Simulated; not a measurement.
# Be: stress in a strained cell

Aim: deform Be (zz strain of -1 %) and compute stress, forces and field gradients with LAPW, PAW and all-electron datasets made for the crystal.

Computed with an electronic-structure code (DFT PBE, scalar-relativistic, unless a step's input says otherwise).

## (1) Starting point

The structure is tetragonal, space group P4_2/mnm (No. 136). Conventional cell: a = 3.747 Å, b = 3.747 Å, c = 2.281 Å, α = 90.00°, β = 90.00°, γ = 90.00°. Be (site symmetry m2m) has 11 Be at 2.15 to 2.28 Å as nearest neighbours.

As a file:

```
CELL_PARAMETERS angstrom
3.74681 0.00000 0.00000
0.00000 3.74681 0.00000
0.00000 0.00000 2.28128
ATOMIC_POSITIONS crystal
Be 0.29741 0.29741 0.00000
Be 0.70259 0.70259 0.00000
Be 0.20259 0.79741 0.50000
Be 0.79741 0.20259 0.50000
```

Atoms are numbered in the order of the input: Be1, Be2, Be3, Be4.

## (2) After the deformation

Space group P4_2/mnm before, P4_2/mnm after.

## (3) LAPW, all electrons

Contents of input.yaml:

```yaml
crystal:
  lattice:
    - [3.746814, 0.0, 0.0]
    - [0.0, 3.746814, 0.0]
    - [0.0, 0.0, 2.2584672]
  atoms:
    - { symbol: Be, position: [0.297408, 0.297408, 0.0] }
    - { symbol: Be, position: [0.702592, 0.702592, 0.0] }
    - { symbol: Be, position: [0.202592, 0.797408, 0.5] }
    - { symbol: Be, position: [0.797408, 0.202592, 0.5] }
kpoints:
  mp_grid: { grid: [9, 9, 14] }
  band_path:
    path:
      - [0.0, 0.0, 0.0]
      - [0.0, 0.5, 0.0]
      - [0.5, 0.5, 0.0]
      - [0.0, 0.0, 0.0]
      - [0.0, 0.0, 0.5]
      - [0.0, 0.5, 0.5]
      - [0.5, 0.5, 0.5]
      - [0.0, 0.0, 0.5]
      - [0.0, 0.5, 0.0]
    npoints: 5
scf:
  occupations: { method: fermi_dirac, width: 0.05 }
hamiltonian:
  xc: pbe
  pseudopotentials: { kind: all_electron, lapw: { basis_error: 0.001 } }
output:
  forces: true
  stress: true
  eigenvalues: true
```

The run is started by

```
dft run input.yaml --threads 1 --pin off --max-ram 6144MiB --backend cpu --events-out ev --progress --plain --runs-dir out
```

Standard output (excerpt; [...] marks lines left out):

```text
LAPW: plane waves up to 6.438 Å⁻¹, error target 1.0e-3 eV per atom; small_component_spin mean_spin; Be in spheres of 1.073 Å, 4 of its electrons in bands, Dirac shells []
[...]
Pseudopotentials: kind: all_electron
Pseudopotential: Be, LAPW, valence charge 4, Koelling and Harmon's equation, gaussian nucleus
Functional definition: PBE
[...]
Crystal: 4 atoms, lattice volume = 31.706 Å³
Basis set: ecut = 157.93338724809192 eV, 137 PW (Γ), exchange–correlation at level 2
Bands: 12, of which v1, the nominal top of the filled ones, is band 8 counted from 1 (7 counted from 0)
Symmetry: 16 space group operations
Space group: P42/mnm (ITA 136), of the structure as read, at distance tolerance 3.2e-5 Å
k-points: 120 of 1134
[...]
SCF iter   1: F=—  HF=-1607.472351 eV  |F-HF|=—  |Δ(HF+E_count)|=         —  Δρ=1.49e-2  dr2=6.88e-2  ethr=4.31e-4  ⟨swp⟩=2.8  Hψ=13305  notcnv=0
[...]
the basis was enlarged: its passes take 102.7 KiB over the memory plan, 1 of 1 planned eigensolver slots
SCF iter   5: F=-1607.432918 eV  HF=-1607.432918 eV  |F-HF|=2.20e-9  |Δ(HF+E_count)|=   1.86e-7  Δρ=2.05e-6  dr2=8.01e-10  ethr=1.23e-8  ⟨swp⟩=2.0  Hψ=3377  notcnv=0
[...]
NSCF: frozen V_eff on 41 k-points
SCF converged after 5 iterations
Free energy (F): -1607.432918 eV
[...]
E sigma→0 (E₀):  -1607.430556 eV
Entropy (-TS):   -0.004724 eV (-1.181 meV/atom)
Fermi energy:    8.463923 eV
[...]
--- Forces (eV/Å), atoms counted from 1 ---
  atom   1  Be     0.03241138     0.03241138     0.00000000
  atom   2  Be    -0.03241138    -0.03241138     0.00000000
  atom   3  Be    -0.03241138     0.03241138     0.00000000
  atom   4  Be     0.03241138    -0.03241138     0.00000000
[...]
--- Stress (GPa, compression-positive) ---
        1.381580       0.000000       0.000000
        0.000000       1.381580       0.000000
        0.000000       0.000000       1.083007
  P = ⅓ Tr σ = 1.2821 GPa (12.821 kbar)
--- Band table (eV; the first three rows and the last of 120) ---
  k-point 0: bands = ["-91.4779", "-91.4528", "-91.4528", "-91.4423", "-2.7417", "3.4201", "4.0002", "7.3814", "7.3814", "13.2324", "13.2324", "15.8146"]
[...]
```

Wall time 6.6 s (1 thread of Intel Xeon Platinum 8375C at 2.90GHz (Ice Lake), shared host); peak memory 0.3 GiB.

This run gives: pressure 1.28 GPa; no gap; largest force 0.046 eV/Å.

## (4) PAW on the default files

Contents of input.yaml:

```yaml
crystal:
  lattice:
    - [3.746814, 0.0, 0.0]
    - [0.0, 3.746814, 0.0]
    - [0.0, 0.0, 2.2584672]
  atoms:
    - { symbol: Be, position: [0.297408, 0.297408, 0.0] }
    - { symbol: Be, position: [0.702592, 0.702592, 0.0] }
    - { symbol: Be, position: [0.202592, 0.797408, 0.5] }
    - { symbol: Be, position: [0.797408, 0.202592, 0.5] }
kpoints:
  mp_grid: { grid: [9, 9, 14] }
scf:
  occupations: { method: fermi_dirac, width: 0.05 }
hamiltonian:
  xc: pbe
  pseudopotentials: { kind: paw }
output:
  forces: true
  stress: true
  eigenvalues: true
  efg: { contact_densities: true }
```

The run is started by

```
dft run input.yaml --threads 1 --pin off --max-ram 6144MiB --backend cpu --events-out ev --progress --plain --runs-dir out
```

Standard output (excerpt; [...] marks lines left out):

```text
[...]
Pseudopotentials: kind: paw
Pseudopotential: Be, paw, valence charge 2, recommended cutoff 420 eV (normal)
[... 1 set-up line as earlier in the session ...]
[...]
Crystal: 4 atoms, lattice volume = 31.706 Å³
Basis set: ecut = 420 eV, 615 PW (Γ), exchange–correlation on 54×54×32 points (8 copies of the dense FFT grid, shifted against one another)
Bands: 8, of which v1, the nominal top of the filled ones, is band 4 counted from 1 (3 counted from 0)
[... 2 set-up lines as earlier in the session ...]
k-points: 120 of 1134
[...]
SCF iter   1: F=—  HF=-370.841290 eV  |F-HF|=—  |Δ(HF+E_count)|=         —  Δρ=1.63e-3  dr2=5.32e-4  ethr=1.77e-3  ⟨swp⟩=5.7  Hψ=7091  notcnv=0
[...]
        1.413540       0.000000       0.000000
        0.000000       1.413540       0.000000
        0.000000       0.000000       1.109674
  P = ⅓ Tr σ = 1.3123 GPa (13.123 kbar)
--- PAW observables at the nuclei: V_zz in 10²¹ V/m², potentials from the cell's mean, atoms counted from 1 ---
  atom   1  Be V_zz =    +0.144730   η = 0.3202   by run symmetry: allowed
            electrostatic potential = -242.609709 V   contact ρ = 238.591002 e/Å³
  atom   2  Be V_zz =    +0.144730   η = 0.3202   by run symmetry: allowed
            electrostatic potential = -242.609709 V   contact ρ = 238.591002 e/Å³
  atom   3  Be V_zz =    +0.144730   η = 0.3202   by run symmetry: allowed
            electrostatic potential = -242.609709 V   contact ρ = 238.591002 e/Å³
  atom   4  Be V_zz =    +0.144730   η = 0.3202   by run symmetry: allowed
            electrostatic potential = -242.609709 V   contact ρ = 238.591002 e/Å³
--- Band table (eV; the first three rows and the last of 120) ---
  k-point 0: bands = ["-3.2314", "2.9313", "3.5112", "6.8923", "6.8923", "12.7403", "12.7403", "15.3233"]
[...]
```

It took 1.8 s on 1 thread of Intel Xeon Platinum 8375C at 2.90GHz (Ice Lake), shared host; peak memory 0.36 GiB.

This run gives: pressure 1.31 GPa; no gap; largest force 0.046 eV/Å; Vzz Be1 0.14 (η = 0.32) (10²¹ V/m²).

## (5) Datasets made for this crystal

Changes to input.yaml since step 4:

```diff
@@ -16,3 +16,3 @@
   xc: pbe
-  pseudopotentials: { kind: paw }
+  pseudopotentials: { kind: all_electron, datasets: crystal }
 output:
```

The run is started by

```
dft run input.yaml --threads 1 --pin off --max-ram 6144MiB --backend cpu --events-out ev --progress --plain --runs-dir out
```

Standard output (excerpt; [...] marks lines left out):

```text
[...]
band count auto-derived: 9 (N_el = 8.0; filled up to band 4; 8 by the electrons, moments and atoms)
[...]
[... 1 set-up line as earlier in the session ...]
Pseudopotential: Be, paw, valence charge 2, recommended cutoff 240 eV (normal), Koelling and Harmon's equation, gaussian nucleus
[... 1 set-up line as earlier in the session ...]
[...]
Crystal: 4 atoms, lattice volume = 31.706 Å³
Basis set: ecut = 240 eV, 265 PW (Γ), exchange–correlation on 40×40×24 points (8 copies of the dense FFT grid, shifted against one another)
Bands: 9, of which v1, the nominal top of the filled ones, is band 4 counted from 1 (3 counted from 0)
[... 2 set-up lines as earlier in the session ...]
k-points: 120 of 1134
[...]
SCF iter   1: F=—  HF=-1606.907571 eV  |F-HF|=—  |Δ(HF+E_count)|=         —  Δρ=2.43e-2  dr2=1.05e-1  ethr=1.30e-3  ⟨swp⟩=3.9  Hψ=7417  notcnv=0
[...]
        1.375818       0.000000       0.000000
        0.000000       1.375818       0.000000
        0.000000       0.000000       1.070065
  P = ⅓ Tr σ = 1.2739 GPa (12.739 kbar)
--- PAW observables at the nuclei: V_zz in 10²¹ V/m², potentials from the cell's mean, atoms counted from 1 ---
  atom   1  Be V_zz =    +0.148619   η = 0.3232   by run symmetry: allowed
            electrostatic potential = -242.614954 V   contact ρ = 238.622879 e/Å³
  atom   2  Be V_zz =    +0.148619   η = 0.3232   by run symmetry: allowed
            electrostatic potential = -242.614954 V   contact ρ = 238.622879 e/Å³
  atom   3  Be V_zz =    +0.148619   η = 0.3232   by run symmetry: allowed
            electrostatic potential = -242.614954 V   contact ρ = 238.622879 e/Å³
  atom   4  Be V_zz =    +0.148619   η = 0.3232   by run symmetry: allowed
            electrostatic potential = -242.614954 V   contact ρ = 238.622879 e/Å³
--- Band table (eV; the first three rows and the last of 120) ---
  k-point 0: bands = ["-2.7418", "3.4201", "3.9999", "7.3813", "7.3813", "13.2320", "13.2320"]
[...]
```

Wall time 4.7 s (1 thread of Intel Xeon Platinum 8375C at 2.90GHz (Ice Lake), shared host); peak memory 0.35 GiB.

Read from it: pressure 1.27 GPa; no gap; largest force 0.046 eV/Å; Vzz Be1 0.15 (η = 0.32) (10²¹ V/m²).

## (6) Stress and forces compared

Stress (GPa, compression positive):

| method | xx | yy | zz | yz | xz | xy |
| --- | --- | --- | --- | --- | --- | --- |
| LAPW | 1.38 | 1.38 | 1.08 | 0.00 | 0.00 | 0.00 |
| PAW | 1.41 | 1.41 | 1.11 | 0.00 | 0.00 | 0.00 |
| crystal datasets | 1.38 | 1.38 | 1.07 | 0.00 | 0.00 | 0.00 |

Forces (eV/Å):

| atom | LAPW x | LAPW y | LAPW z | PAW x | PAW y | PAW z | crystal datasets x | crystal datasets y | crystal datasets z |
| --- | --- | --- | --- | --- | --- | --- | --- | --- | --- |
| Be1 | 0.032 | 0.032 | 0.000 | 0.033 | 0.033 | 0.000 | 0.033 | 0.033 | 0.000 |
| Be2 | -0.032 | -0.032 | 0.000 | -0.033 | -0.033 | 0.000 | -0.033 | -0.033 | 0.000 |
| Be3 | -0.032 | 0.032 | 0.000 | -0.033 | 0.033 | 0.000 | -0.033 | 0.033 | 0.000 |
| Be4 | 0.032 | -0.032 | 0.000 | 0.033 | -0.033 | 0.000 | 0.033 | -0.033 | 0.000 |

```
          method  pressure (GPa)  largest force (eV/Å)  Vzz Be1 (10²¹ V/m²)  SCF cycles, all passes
            LAPW            1.28                 0.046                    –                       5
             PAW            1.31                 0.046                 0.14                       6
crystal datasets            1.27                 0.046                 0.15                       5
```

## (7) Summary of results

| quantity | value |
| --- | --- |
| pressure | LAPW 1.28, PAW 1.31, crystal datasets 1.27 GPa |
| largest shear or deviatoric stress (LAPW) | 0.20 GPa |

**Reading.** The largest part of the stress beyond the pressure is 0.20 GPa in size, in the zz component; the atoms are carried along and not relaxed. No run of the undeformed cell stands beside it, so the pressure holds what the given cell had before the change. PAW: stress within 0.03 GPa of LAPW, forces within 1 meV/Å. Crystal datasets: stress within 0.01 GPa of LAPW, forces within 1 meV/Å.
